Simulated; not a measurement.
# The Ti-Al system: small convex hull, by script

A script is to give a small convex hull; the system is the Ti-Al system.

Computed with the Python package of the program. Level of theory: DFT LDA, plane waves, PAW.

### 1 Starting point

TiAl3 Pm-3m: Symmetry: Pm-3m, No. 221, cubic system. The conventional cell has a = 3.956 Å, b = 3.956 Å, c = 3.956 Å, α = 90.00°, β = 90.00°, γ = 90.00°. Ti (site symmetry m-3m) is surrounded by 12 Al at 2.80 Å. Al (site symmetry 4/mmm) has 4 Ti at 2.80 Å and 8 Al at 2.80 Å as nearest neighbours.

Ti3Al Fm-3m: Symmetry: Fm-3m, No. 225, cubic system. Conventional cell: a = 6.464 Å, b = 6.464 Å, c = 6.464 Å, α = 90.00°, β = 90.00°, γ = 90.00°. Ti (site symmetry -43m) has 4 Ti at 2.80 Å and 4 Al at 2.80 Å as nearest neighbours. Around Ti (site symmetry m-3m) lie 8 Ti at 2.80 Å. Al (site symmetry m-3m) is surrounded by 8 Ti at 2.80 Å.

Ti3Al P-6m2: Symmetry: P-6m2, No. 187, hexagonal system. The conventional cell has a = 2.928 Å, b = 2.928 Å, c = 9.226 Å, α = 90.00°, β = 90.00°, γ = 120.00°. Ti (site symmetry -6m2) has 12 Ti at 2.86 to 2.93 Å as nearest neighbours. Around Ti (site symmetry 3m) lie 9 Ti at 2.86 to 2.93 Å and 3 Al at 2.86 Å. Al (site symmetry -6m2) has 6 Ti at 2.86 Å and 6 Al at 2.93 Å as nearest neighbours.

Ti P6_3/mmc: It takes space group P6_3/mmc (No. 194, hexagonal). Conventional cell: a = 2.950 Å, b = 2.950 Å, c = 4.680 Å, α = 90.00°, β = 90.00°, γ = 120.00°. Around Ti (site symmetry -6m2) lie 12 Ti at 2.89 to 2.95 Å.

Al Fm-3m: The structure is cubic, space group Fm-3m (No. 225). The conventional cell has a = 4.050 Å, b = 4.050 Å, c = 4.050 Å, α = 90.00°, β = 90.00°, γ = 90.00°. Al (site symmetry m-3m) has 12 Al at 2.86 Å as nearest neighbours.

No structure file is read: the coordinates are typed or built in the script.

### 2 The script

Input file hull_tial3.py:

```python
"""Stability of Ti-Al compounds against each other, after relaxing cells and atoms."""

from collections import Counter
import csv
import warnings

import dft as az
import numpy as np

PHASES = {
    "TiAl3 Pm-3m": (
        [(3.955671, 0.0, 0.0), (0.0, 3.955671, 0.0), (0.0, 0.0, 3.955671)],
        [
            ("Ti", (0.0, 0.0, 0.0)),
            ("Al", (0.5, 0.5, 0.0)),
            ("Al", (0.5, 0.0, 0.5)),
            ("Al", (0.0, 0.5, 0.5)),
        ],
    ),
    "Ti3Al Fm-3m": (
        [(0.0, 3.231781, 3.231781), (3.231781, 0.0, 3.231781), (3.231781, 3.231781, 0.0)],
        [
            ("Ti", (0.75, 0.75, 0.75)),
            ("Ti", (0.25, 0.25, 0.25)),
            ("Ti", (0.0, 0.0, 0.0)),
            ("Al", (0.5, 0.5, 0.5)),
        ],
    ),
    "Ti3Al P-6m2": (
        [(2.927542, 0.0, 0.0), (-1.463771, 2.535326, 0.0), (0.0, 0.0, 9.226362)],
        [
            ("Ti", (2 / 3, 1 / 3, 0.0)),
            ("Ti", (1 / 3, 2 / 3, 0.750594)),
            ("Ti", (1 / 3, 2 / 3, 0.249406)),
            ("Al", (2 / 3, 1 / 3, 0.5)),
        ],
    ),
    "Ti": (
        [(2.95, 0.0, 0.0), (-1.475, 2.554775, 0.0), (0.0, 0.0, 4.68)],
        [
            ("Ti", (1 / 3, 2 / 3, 0.25)),
            ("Ti", (2 / 3, 1 / 3, 0.75)),
        ],
    ),
    "Al": (
        [(0.0, 2.024805, 2.024805), (2.024805, 0.0, 2.024805), (2.024805, 2.024805, 0.0)],
        [
            ("Al", (0.0, 0.0, 0.0)),
        ],
    ),
}


def build(vectors, sites):
    crystal = az.Crystal(lattice=az.Lattice.of(vectors))
    for symbol, position in sites:
        crystal = crystal.atom(symbol, position)
    return crystal


def solve(name, crystal):
    calc = (
        crystal.calculation()
        .functional("lda")
        .basis(460)
        .kpoints(spacing=0.33)
        .occupations("gaussian", width=0.05)
    )
    calc = calc.relax(force_tolerance=0.01, cell=True)
    return calc.run(threads=1)


def counts(outcome):
    return Counter(site.symbol for site in outcome.lattice.sites)

def formation_energy(outcome, mu):
    n = counts(outcome)
    return (outcome.report["energy_sigma0_ev"] - sum(k * mu[element] for element, k in n.items())) / sum(n.values())

warnings.simplefilter("ignore", az.DeckWarning)

phases = {name: build(*cell) for name, cell in PHASES.items()}

done = {}
for name, crystal in phases.items():
    done[name] = solve(name, crystal)
    print(f"{name}: {done[name].report['energy_sigma0_ev']:.4f} eV, {len(done[name].lattice.sites)} atoms")

# energy of one atom in its reference phase
references = {"Ti": "Ti", "Al": "Al"}
mu = {element: done[name].report["energy_sigma0_ev"] / len(done[name].lattice.sites) for element, name in references.items()}
points = sorted((counts(o)["Al"] / len(o.lattice.sites), formation_energy(o, mu), name) for name, o in done.items())

# lower hull by a monotone chain
hull = []
for x, e, _ in points:
    while len(hull) > 1 and (hull[-1][0] - hull[-2][0]) * (e - hull[-2][1]) - (hull[-1][1] - hull[-2][1]) * (x - hull[-2][0]) <= 0:
        hull.pop()
    hull.append((x, e))
rows = [(name, x, e, e - np.interp(x, *zip(*hull))) for x, e, name in points]
with open("hull.csv", "w", newline="") as handle:
    writer = csv.writer(handle)
    writer.writerow(["phase", "x(Al)", "E_form (eV/atom)", "above hull (eV/atom)"])
    writer.writerows([round(v, 4) if isinstance(v, float) else v for v in row] for row in rows)
print(open("hull.csv").read())
print("on the hull of these phases:", ", ".join(row[0] for row in rows if row[3] < 1e-6))
```

### 3 The calls as engine input

The package turns the script's settings into the engine's input (first run):

```yaml
crystal:
  lattice:
    - [3.955671, 0.0, 0.0]
    - [0.0, 3.955671, 0.0]
    - [0.0, 0.0, 3.955671]
  atoms:
    - { symbol: Ti, position: [0.0, 0.0, 0.0] }
    - { symbol: Al, position: [0.5, 0.5, 0.0] }
    - { symbol: Al, position: [0.5, 0.0, 0.5] }
    - { symbol: Al, position: [0.0, 0.5, 0.5] }
basis:
  ecutwfc: 460.0
kpoints:
  mp_grid:
    kspacing: 0.33
hamiltonian:
  xc: lda
scf:
  occupations:
    method: gaussian
    width: 0.05
relax:
  f_tol: 0.01
  cell: {}
```

### 4 Running it

On the command line:

```
$ python hull_tial3.py
```

Standard output:

```text
TiAl3 Pm-3m: -3990.5205 eV, 4 atoms
Ti3Al Fm-3m: -7864.4097 eV, 4 atoms
Ti3Al P-6m2: -7864.2816 eV, 4 atoms
Ti: -4900.6018 eV, 2 atoms
Al: -512.8461 eV, 1 atoms
phase,x(Al),E_form (eV/atom),above hull (eV/atom)
Ti,0.0,0.0,0.0
Ti3Al Fm-3m,0.25,-0.1652,0.0
Ti3Al P-6m2,0.25,-0.1332,0.032
TiAl3 Pm-3m,0.75,-0.4204,0.0
Al,1.0,0.0,0.0

on the hull of these phases: Ti, Ti3Al Fm-3m, TiAl3 Pm-3m, Al
```

Run time: 38 s. Hardware: 1 thread of Arm Neoverse V1, shared host; peak memory 0.4 GiB.

### 5 The runs side by side

One row for each of the 5 runs:

```tsv
run	system	space group at the end	energy (eV/atom)	from the elements (meV/atom)	final volume (Å³/atom)	pressure (GPa)	SCF cycles in all	CPU time (s)
1	TiAl3 (4 atoms)	Pm-3m	-997.6301	-420.4	14.98	0.00	31	3.7
2	Ti3Al (4 atoms)	Fm-3m	-1966.1024	-165.2	15.59	-0.02	33	8.5
3	Ti3Al (4 atoms)	P-6m2	-1966.0704	-133.2	16.04	-0.03	38	17
4	Ti (2 atoms)	P6_3/mmc	-2450.3009	0.0	16.12	0.00	37	5.9
5	Al (1 atom)	Fm-3m	-512.8461	0.0	15.89	0.00	19	1.5
```

Energies are extrapolated to zero smearing width, as in the script. Totals carry meaning only in balanced differences at one level of theory.

### 6 How the relaxation of run 2 went

Step by step:

| step | energy from step 1 (eV/cell) | largest force component (eV/Å) | pressure (GPa) | volume (Å³) |
| --- | --- | --- | --- | --- |
| 1 | 0.0000 | 0.0000 | -8.72 | 67.51 |
| 2 | -0.0214 | 0.0000 | 10.22 | 58.11 |
| 3 | -0.1480 | 0.0000 | -0.94 | 62.83 |
| 4 | -0.1494 | 0.0000 | -0.02 | 62.37 |
| 5 | -0.1492 | 0.0000 | -0.02 | 62.37 |

Step 1 is the start.

Lengths and angles in the start's conventional setting:

|  | before | after | change |
| --- | --- | --- | --- |
| a (Å) | 6.464 | 6.295 | -2.6 % |
| b (Å) | 6.464 | 6.295 | -2.6 % |
| c (Å) | 6.464 | 6.295 | -2.6 % |
| volume (Å³/atom) | 16.88 | 15.59 | -7.6 % |
| shortest distance (Å) | 2.799 | 2.726 | -2.6 % |
| space group (0.01 Å) | Fm-3m | Fm-3m | same |

Forces and stress were held to the start's 48 operations: a distortion of lower symmetry was not tested.

### 7 The relaxation of run 3, step by step

Step by step:

```
step  E - E(step 1) (eV/cell)  largest force component (eV/Å)  pressure (GPa)  volume (Å³)
   1                   0.0000                          0.1733           -7.19        68.48
   2                   0.0485                          0.3804           10.64        59.48
   3                  -0.1049                          0.0574           -0.76        64.53
   4                  -0.1062                          0.0092           -0.03        64.15
   5                  -0.1060                          0.0092           -0.03        64.15
```

Step 1 is the start. Step 2 was tried and not accepted.

|  | before | after | change |
| --- | --- | --- | --- |
| a (Å) | 2.928 | 2.867 | -2.1 % |
| b (Å) | 2.928 | 2.867 | -2.1 % |
| c (Å) | 9.226 | 9.013 | -2.3 % |
| volume (Å³/atom) | 17.12 | 16.04 | -6.3 % |
| shortest distance (Å) | 2.855 | 2.779 | -2.7 % |
| space group (0.01 Å) | P-6m2 | P-6m2 | same |

The run keeps the 12 symmetry operations of the start, so it could not have lowered the symmetry.

### 8 Outcome

| quantity | value |
| --- | --- |
| on the hull of these phases | Ti, Ti3Al Fm-3m, TiAl3 Pm-3m, Al |
| runs compared | 5 |
| energy of TiAl3 (run 1) from the elements | -420 meV/atom |
| energy of Ti3Al (run 2) from the elements | -165 meV/atom |
| energy of Ti3Al (run 3) from the elements | -133 meV/atom |

**Reading.** Among these few phases the hull runs through Ti, Ti3Al Fm-3m, TiAl3 Pm-3m, Al; other phases, not tried, may lie lower. TiAl3 lies 420 meV/atom below its elements, the most of the cells tried. In CPU time, run 3 cost about 11 times as much as run 5. In run 2, over 3 moves the cell shrank by 7.6 % in volume, and the space group stayed Fm-3m. In run 3, the volume shrank by 6.3 % over 2 moves, and the space group stayed P-6m2. Caveats:
- Total energies depend on the potentials; only differences at equal settings carry meaning.
- The run is spin-unpolarised.
- The cells come from databases of deposited and of computed structures, and not all need be stable phases.
- Differences under about 15 meV an atom lie within the error of mesh and functional, so such verdicts may flip; only the cells listed enter the hull.
